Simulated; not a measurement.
# C2H7BS: one molecule under many settings

How do the results and run time of C2H7BS respond when the settings are drawn wide?

Program: an electronic-structure code, Gaussian basis. Level of theory: the settings change from run to run. These are calculated values, not measurements.

## 1. The geometry

An earlier PBE0-D4 in a triple-zeta def2 set relaxation fixed the geometry.

SMILES `CCBS`, 11 atoms, charge 0, spin multiplicity 1.

Atoms are counted from 1 here; the program's logs count them from 0.

Bond lengths: C1–C2 1.528 Å, C1–H5 1.093 Å, C1–H6 1.092 Å, C1–H7 1.092 Å, C2–B3 1.561 Å, C2–H8 1.101 Å, C2–H9 1.095 Å, B3–S4 1.778 Å, B3–H10 1.198 Å, S4–H11 1.346 Å. Angles: C2–C1–H5 111.3°, C2–C1–H6 111.1°, C2–C1–H7 111.6°, H5–C1–H6 107.3°, H5–C1–H7 107.5°, H6–C1–H7 107.9°, C1–C2–B3 114.1°, C1–C2–H8 108.7°, C1–C2–H9 110.6°, B3–C2–H8 105.1°, B3–C2–H9 112.3°, H8–C2–H9 105.5°, C2–B3–S4 125.5°, C2–B3–H10 121.2°, S4–B3–H10 113.3°, B3–S4–H11 98.9°.

## 2. revPBE0/def2-mTZVPP

Options: multiplicity 3, the search for lower states set to light.

in.yaml reads:

```yaml
crystal:
  periodic: [false, false, false]
  atoms:
    - {symbol: C, position_ang: [-1.404487, 0.465318, 0.135651]}
    - {symbol: C, position_ang: [-0.178100, -0.442970, 0.221024]}
    - {symbol: B, position_ang: [1.183149, 0.310305, 0.088623]}
    - {symbol: S, position_ang: [2.596888, -0.266592, -0.822166]}
    - {symbol: H, position_ang: [-1.485231, 0.930372, -0.849884]}
    - {symbol: H, position_ang: [-1.350190, 1.270351, 0.872100]}
    - {symbol: H, position_ang: [-2.328352, -0.089971, 0.313557]}
    - {symbol: H, position_ang: [-0.152633, -0.908713, 1.218841]}
    - {symbol: H, position_ang: [-0.263746, -1.273507, -0.487423]}
    - {symbol: H, position_ang: [1.369777, 1.357024, 0.640698]}
    - {symbol: H, position_ang: [2.078326, -1.408617, -1.310223]}
basis:
  gaussian: {orbitals: def2-mTZVPP}
magnetization: {spin_polarized: true, initial_magnetization: 2}
hamiltonian: {xc: {name: revPBE0}}
scf: {lower_state_search: light}
output: {forces: true}
```

Started as:

```bash
$ dft run in.yaml --threads 2 --pin off --events-out ev --progress --plain --max-ram 32768MiB --backend cpu
```

Log, shortened:

```text
Functional definition: revPBE0
  name "revPBE0"
  cite "Zhang & Yang, Phys. Rev. Lett. 80, 890 (1998) doi:10.1103/PhysRevLett.80.890"
  cite "Adamo & Barone, J. Chem. Phys. 110, 6158 (1999) doi:10.1063/1.478522"
  cite "Perdew, Burke & Ernzerhof, Phys. Rev. Lett. 77, 3865 (1996) doi:10.1103/PhysRevLett.77.3865"
[...]
1107 factors; integrals over basis functions are off by at most 1.2e-3 eV
[...]
mean field -13693.83793461 eV, -503.2392620802 hartree, gradient 7.5e-7 eV, S^2 2.009884; 7 other end points of the search recorded, 0 dependent functions left out
[...]
reference -13693.83797524 eV, -503.2392635735 hartree; 21, 19 occupied and 98, 100 virtual orbitals, 1107 factors
Total energy: -13693.83797524 eV, -503.2392635735 hartree
Atom 0 at    -1.404487     0.465318     0.135651 Å, force    -0.140225    -0.094823    -0.020320 eV/Å
Atom 1 at    -0.178100    -0.442970     0.221024 Å, force     0.046737    -0.267894     0.002059 eV/Å
Atom 2 at     1.183149     0.310305     0.088623 Å, force    -2.204503     2.039582     1.872152 eV/Å
Atom 3 at     2.596888    -0.266592    -0.822166 Å, force     2.385476    -0.964432    -1.621953 eV/Å
Atom 4 at    -1.485231     0.930372    -0.849884 Å, force     0.061229     0.030854    -0.055740 eV/Å
Atom 5 at    -1.350190     1.270351     0.872100 Å, force     0.035467     0.014995     0.017135 eV/Å
Atom 6 at    -2.328352    -0.089971     0.313557 Å, force    -0.123145    -0.034370     0.056548 eV/Å
Atom 7 at    -0.152633    -0.908713     1.218841 Å, force    -0.296368    -0.206641     0.086157 eV/Å
Atom 8 at    -0.263746    -1.273507    -0.487423 Å, force    -0.170049    -0.153702    -0.101042 eV/Å
Atom 9 at     1.369777     1.357024     0.640698 Å, force     0.290008    -0.005813    -0.066329 eV/Å
Atom 10 at     2.078326    -1.408617    -1.310223 Å, force     0.115374    -0.357757    -0.168667 eV/Å
Dipole moment:     0.432908    -0.476914    -0.395487 e Å
```

Wall time 13 s (2 threads, shared host); peak memory 0.34 GiB.

Largest force 3.539 eV/Å, dipole 3.63 D, ⟨S²⟩ 2.010.

## 3. HF/6-31G*

Options: unrestricted orbitals, atoms shaken by 0.08 Å.

in.yaml reads:

```yaml
crystal:
  periodic: [false, false, false]
  atoms:
    - {symbol: C, position_ang: [-1.419710, 0.394157, 0.191937]}
    - {symbol: C, position_ang: [-0.205406, -0.437559, 0.205065]}
    - {symbol: B, position_ang: [1.296029, 0.330956, 0.109722]}
    - {symbol: S, position_ang: [2.643298, -0.294888, -0.865209]}
    - {symbol: H, position_ang: [-1.435578, 0.928946, -0.867496]}
    - {symbol: H, position_ang: [-1.280748, 1.325156, 0.936401]}
    - {symbol: H, position_ang: [-2.264900, -0.065154, 0.267251]}
    - {symbol: H, position_ang: [-0.190872, -1.032765, 1.284543]}
    - {symbol: H, position_ang: [-0.197025, -1.283824, -0.596631]}
    - {symbol: H, position_ang: [1.513887, 1.384854, 0.662724]}
    - {symbol: H, position_ang: [1.987605, -1.353613, -1.410978]}
basis:
  gaussian: {orbitals: "6-31G*"}
magnetization: {spin_polarized: true, initial_magnetization: 0}
hamiltonian: {xc: {name: HF}}
output: {forces: true}
```

The command is unchanged.

Log, shortened:

```text
Functional definition: HF
  name "HF"
  cite "Fock, Z. Phys. 61, 126 (1930) doi:10.1007/BF01340294"
  parent pbe
[...]
821 factors; integrals over basis functions are off by at most 6.6e-4 eV
[...]
mean field -13659.67315074 eV, -501.9837294307 hartree, gradient 1.8e-5 eV, S^2 0.000000; 0 other end points of the search recorded, 0 dependent functions left out
[...]
reference -13659.67315074 eV, -501.9837294307 hartree; 20, 20 occupied and 58, 58 virtual orbitals, 821 factors
Total energy: -13659.67315074 eV, -501.9837294307 hartree
Atom 0 at    -1.419710     0.394157     0.191937 Å, force     5.233484     7.962693    -2.454636 eV/Å
Atom 1 at    -0.205406    -0.437559     0.205065 Å, force     3.336909    -3.635977     1.809142 eV/Å
Atom 2 at     1.296029     0.330956     0.109722 Å, force    -2.259314     0.113398     0.536515 eV/Å
Atom 3 at     2.643298    -0.294888    -0.865209 Å, force    -0.266909    -0.958183    -0.592575 eV/Å
Atom 4 at    -1.435578     0.928946    -0.867496 Å, force    -0.286562    -1.010048     2.241010 eV/Å
Atom 5 at    -1.280748     1.325156     0.936401 Å, force    -0.813579    -2.571992    -1.553733 eV/Å
Atom 6 at    -2.264900    -0.065154     0.267251 Å, force    -5.268929    -2.918172     1.055003 eV/Å
Atom 7 at    -0.190872    -1.032765     1.284543 Å, force     0.247928     1.377092    -2.849411 eV/Å
Atom 8 at    -0.197025    -1.283824    -0.596631 Å, force    -0.426752     1.607507     1.593405 eV/Å
Atom 9 at     1.513887     1.384854     0.662724 Å, force    -0.139627    -0.555424    -0.084120 eV/Å
Atom 10 at     1.987605    -1.353613    -1.410978 Å, force     0.643349     0.589107     0.299402 eV/Å
Dipole moment:    -0.246981    -0.147048    -0.001417 e Å
```

Run time: 1.5 s. Hardware: 2 threads, shared host.

Largest force 9.840 eV/Å, dipole 1.38 D, ⟨S²⟩ 0.000.

## 4. wB97/cc-pVTZ

This run has density fitting with def2-universal-jkfit.

in.yaml reads:

```yaml
crystal:
  periodic: [false, false, false]
  atoms:
    - {symbol: C, position_ang: [-1.404487, 0.465318, 0.135651]}
    - {symbol: C, position_ang: [-0.178100, -0.442970, 0.221024]}
    - {symbol: B, position_ang: [1.183149, 0.310305, 0.088623]}
    - {symbol: S, position_ang: [2.596888, -0.266592, -0.822166]}
    - {symbol: H, position_ang: [-1.485231, 0.930372, -0.849884]}
    - {symbol: H, position_ang: [-1.350190, 1.270351, 0.872100]}
    - {symbol: H, position_ang: [-2.328352, -0.089971, 0.313557]}
    - {symbol: H, position_ang: [-0.152633, -0.908713, 1.218841]}
    - {symbol: H, position_ang: [-0.263746, -1.273507, -0.487423]}
    - {symbol: H, position_ang: [1.369777, 1.357024, 0.640698]}
    - {symbol: H, position_ang: [2.078326, -1.408617, -1.310223]}
basis:
  gaussian: {orbitals: cc-pVTZ, fitting: {mean_field: def2-universal-jkfit}}
hamiltonian: {xc: {name: wB97}}
```

The command is unchanged.

Log, shortened:

```text
Functional definition: wB97
  name "wB97"
  cite "Chai & Head-Gordon, J. Chem. Phys. 128, 084106 (2008) doi:10.1063/1.2834918"
  cite "Becke, J. Chem. Phys. 107, 8554 (1997) doi:10.1063/1.475007"
[...]
  # The coefficients of nought are those of the uniform gas.
[...]
      + integral(e_c_pw_opposite_spin*poly(b97_u_opposite, 1, cos1, cos2, cos3, cos4))
479 factors; integrals over basis functions are off by at most 1.1e0 eV
479 factors; integrals over basis functions are off by at most 4.6e-5 eV
[...]
mean field -13701.44346635 eV, -503.5187602164 hartree, gradient 4.6e-5 eV, S^2 0.000000; 0 other end points of the search recorded, 0 dependent functions left out
reference -13701.44345580 eV, -503.5187598286 hartree; 20, 20 occupied and 202, 202 virtual orbitals, 479 factors
Total energy: -13701.44345580 eV, -503.5187598286 hartree
```

It took 6.5 s on 2 threads, shared host; peak memory 0.47 GiB.

## 5. B3LYP5/6-31G

This run has multiplicity 3, restricted open-shell orbitals.

Changes to in.yaml since step 4:

```diff
@@ -15,3 +15,5 @@
 basis:
-  gaussian: {orbitals: cc-pVTZ, fitting: {mean_field: def2-universal-jkfit}}
-hamiltonian: {xc: {name: wB97}}
+  gaussian: {orbitals: 6-31G}
+magnetization: {spin_polarized: false, initial_magnetization: 2}
+hamiltonian: {xc: {name: B3LYP5}}
+output: {forces: true}
```

Same command.

Log, shortened:

```text
Functional definition: B3LYP5
  name "B3LYP5"
  cite "Stephens, Devlin, Chabalowski & Frisch, J. Phys. Chem. 98, 11623 (1994) doi:10.1021/j100096a001"
  cite "Becke, Phys. Rev. A 38, 3098 (1988) doi:10.1103/PhysRevA.38.3098"
  cite "Lee, Yang & Parr, Phys. Rev. B 37, 785 (1988) doi:10.1103/PhysRevB.37.785"
  cite "Vosko, Wilk & Nusair, Can. J. Phys. 58, 1200 (1980) doi:10.1139/p80-159"
[...]
744 factors; integrals over basis functions are off by at most 2.6e-4 eV
[...]
mean field -13689.74206723 eV, -503.0887417303 hartree, gradient 2.4e-5 eV, S^2 2.000000; 7 other end points of the search recorded, 0 dependent functions left out
[...]
reference -13689.74229103 eV, -503.0887499546 hartree; 21, 19 occupied and 33, 35 virtual orbitals, 744 factors
Total energy: -13689.74229103 eV, -503.0887499546 hartree
Atom 0 at    -1.404487     0.465318     0.135651 Å, force     0.094167     0.014954    -0.019963 eV/Å
Atom 1 at    -0.178100    -0.442970     0.221024 Å, force    -1.660834    -0.324876    -0.210136 eV/Å
Atom 2 at     1.183149     0.310305     0.088623 Å, force    -1.014203     2.422553     2.015322 eV/Å
Atom 3 at     2.596888    -0.266592    -0.822166 Å, force     2.778450    -0.425579    -2.248162 eV/Å
Atom 4 at    -1.485231     0.930372    -0.849884 Å, force     0.021203     0.011839    -0.163993 eV/Å
Atom 5 at    -1.350190     1.270351     0.872100 Å, force     0.040657     0.038267     0.096226 eV/Å
Atom 6 at    -2.328352    -0.089971     0.313557 Å, force    -0.313027    -0.185655     0.071189 eV/Å
Atom 7 at    -0.152633    -0.908713     1.218841 Å, force     0.074913    -0.098284     0.431092 eV/Å
Atom 8 at    -0.263746    -1.273507    -0.487423 Å, force    -0.002621    -0.083982    -0.343101 eV/Å
Atom 9 at     1.369777     1.357024     0.640698 Å, force    -0.127046    -0.115038     0.418347 eV/Å
Atom 10 at     2.078326    -1.408617    -1.310223 Å, force     0.108340    -1.254198    -0.046821 eV/Å
Dipole moment:    -0.005876    -0.469451    -0.193044 e Å
```

Run time: 7.5 s. Hardware: 2 threads, shared host.

Largest force 3.599 eV/Å, dipole 2.44 D.

[end of part 1 of 2]
